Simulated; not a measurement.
# Al4NF: a trial structure relaxed

The task: take a trial cell of Al4NF to zero force and stress.

Method: DFT PBE, scalar-relativistic, plane waves, PAW.

**1. The system as given**

Symmetry: Cmmm, No. 65, orthorhombic system. The conventional cell has a = 5.102 Å, b = 8.369 Å, c = 3.988 Å, α = 90.00°, β = 90.00°, γ = 90.00°. Al (site symmetry m2m) is surrounded by 2 N at 2.45 Å and 7 Al at 2.46 to 2.89 Å and 3 F at 2.77 to 2.92 Å. Around Al (site symmetry 2/m) lie 2 N at 2.45 Å and 6 Al at 2.46 to 2.55 Å and 4 F at 3.16 Å. N (site symmetry mmm) is surrounded by 8 Al at 2.45 Å. F (site symmetry mmm) has 14 Al at 2.77 to 3.16 Å in its first shell of neighbours.

Coordinates:

```cif
data_structure
_symmetry_space_group_name_H-M 'P 1'
_symmetry_Int_Tables_number 1
_cell_length_a 4.9006
_cell_length_b 4.9006
_cell_length_c 3.9883
_cell_angle_alpha 90.000
_cell_angle_beta 90.000
_cell_angle_gamma 117.265
_cell_volume 85.14
loop_
_atom_site_label
_atom_site_type_symbol
_atom_site_fract_x
_atom_site_fract_y
_atom_site_fract_z
_atom_site_occupancy
Al1 Al 0.16943 0.83057 0.00000 1
Al2 Al 0.83057 0.16943 0.00000 1
Al3 Al 0.00000 0.50000 0.50000 1
Al4 Al 0.50000 0.00000 0.50000 1
N1 N 0.00000 0.00000 0.50000 1
F1 F 0.50000 0.50000 0.00000 1
```

The cell is invented: species swapped into a database cell of LaAlNi4 (Cmmm, No. 65), with F on the La sites, N on the Al sites and Al on the Ni sites. Lengths come from tabulated atomic sizes and are only a guess.

**2. A first look at the guess**

input.yaml

```yaml
crystal:
  lattice:
    - [2.55086737, -4.18436348, 0.0]
    - [2.55086737, 4.18436348, 0.0]
    - [0.0, 0.0, 3.98828]
  atoms:
    - { symbol: Al, position: [0.16943119, 0.83056881, 0.0] }
    - { symbol: Al, position: [0.83056881, 0.16943119, 0.0] }
    - { symbol: Al, position: [0.0, 0.5, 0.5] }
    - { symbol: Al, position: [0.5, 0.0, 0.5] }
    - { symbol: "N", position: [0.0, 0.0, 0.5] }
    - { symbol: F, position: [0.5, 0.5, 0.0] }
basis:
  ecutwfc: 420
kpoints:
  mp_grid: { grid: [4, 4, 4] }
hamiltonian:
  xc: pbe
scf:
  occupations: { method: gaussian, width: 0.1 }
  lower_state_search: "off"
output:
  forces: true
  stress: true
  eigenvalues: true
```

The run is started by

```bash
$ dft run input.yaml --threads 1 --pin off --max-ram 2560MiB --backend cpu --events-out ev --progress --plain --runs-dir out
```

What it wrote (excerpt; [...] marks lines left out):

```text
Warning: RAYON_NUM_THREADS=1 ignored (pool sized by the plan → 1); use --threads N
[...]
Pseudopotentials: kind: paw
Pseudopotential: Al, paw, valence charge 3, recommended cutoff 420 eV (normal), Al.paw
Pseudopotential: N, paw, valence charge 5, recommended cutoff 420 eV (normal), N.paw
Pseudopotential: F, paw, valence charge 7, recommended cutoff 420 eV (normal), F.paw
Functional definition: PBE
[...]
Crystal: 6 atoms, lattice volume = 85.140 Å³
Basis set: ecut = 420 eV, 1685 PW (Γ), exchange–correlation on 72×72×54 points (8 copies of the dense FFT grid, shifted against one another)
Bands: 18, of which v1, the nominal top of the filled ones, is band 12 counted from 1 (11 counted from 0)
Symmetry: 8 space group operations
[...]
--- Forces (eV/Å), atoms counted from 1 ---
  atom   1  Al     0.00000000     1.06846792     0.00000000
  atom   2  Al     0.00000000    -1.06846792     0.00000000
  atom   3  Al     0.00000000     0.00000000     0.00000000
  atom   4  Al     0.00000000     0.00000000     0.00000000
  atom   5  N      0.00000000     0.00000000     0.00000000
  atom   6  F     -0.00000000     0.00000000     0.00000000
[...]
--- Stress (GPa, compression-positive) ---
        7.100703       0.000000       0.000000
        0.000000      -9.336957       0.000000
        0.000000       0.000000      19.219326
  P = ⅓ Tr σ = 5.6610 GPa (56.610 kbar)
--- Band table (eV; the first three rows and the last of 21) ---
  k-point 0: bands = ["-15.1616", "-7.6354", "-1.4628", "0.3629", "2.1417", "2.1607", "2.1739", "2.8801", "3.8752", "4.6539", "5.6720", "6.2021", "6.9549", "9.0442", "9.2684", "10.0520", "10.1107", "11.4017"]
[...]
```

It took 5.1 s on 1 thread of Intel Xeon at 2.50GHz (Skylake/Cascade Lake), shared host; peak memory 0.35 GiB.

From the probe: pressure 5.7 GPa, largest force 1.07 eV/Å, gap on this mesh none (metal). A cheap, loose relaxation comes first.

**3. Spin check on a coarse mesh**

Edit input.yaml of step 2 so:

```diff
@@ -10,4 +10,4 @@
     - { symbol: Al, position: [0.5, 0.0, 0.5] }
-    - { symbol: "N", position: [0.0, 0.0, 0.5] }
-    - { symbol: F, position: [0.5, 0.5, 0.0] }
+    - { symbol: "N", position: [0.0, 0.0, 0.5], spin: 1.0 }
+    - { symbol: F, position: [0.5, 0.5, 0.0], spin: 1.0 }
 basis:
@@ -25 +25,4 @@
   eigenvalues: true
+  populations: true
+magnetization:
+  spin_polarized: true
```

The run is started by

```bash
$ dft run input.yaml --threads 1 --pin off --max-ram 2560MiB --backend cpu --events-out ev --progress --plain --runs-dir out
```

What it wrote (excerpt; [...] marks lines left out):

```text
[...]
SCF converged after 15 iterations
Magnetization: 0.0000 μB (12.0000 up, 12.0000 down)
Absolute magnetization: 0.0000 μB (∫|ρ↑−ρ↓|, with the PAW one-centre terms)
Spin contamination: 0.0000 ħ² per cell (⟨S²⟩ above its minimum at these occupations)
[...]
--- Löwdin populations: 6 sites ---
  site symbol       q [e]    m [muB]
     0     Al      2.5205    -0.0000
     1     Al      2.5205    -0.0000
     2     Al      2.6538     0.0000
     3     Al      2.6538     0.0000
     4      N      5.7565     0.0000
     5      F      7.5558     0.0000
  spilling = 0.014128 (of n_electrons = 24.000000)
```

It took 18 s on 1 thread of Intel Xeon at 2.50GHz (Skylake/Cascade Lake), shared host; peak memory 0.39 GiB.

By site:

```csv
atom,Löwdin electrons
Al1,2.52
Al2,2.52
Al3,2.65
Al4,2.65
N5,5.76
F6,7.56
```

The Löwdin counts miss 0.34 of the 24 electrons, which the atomic orbitals do not span, so they are no charges.

The same cell is solved with trial moments on F and N. The largest site moment that stays is 0.00 μB and the cell's total 0.00 μB. The workflow keeps spin only above 0.25 μB on a site, so the next run goes without spin.

(Part 1 of 3 ends here.)
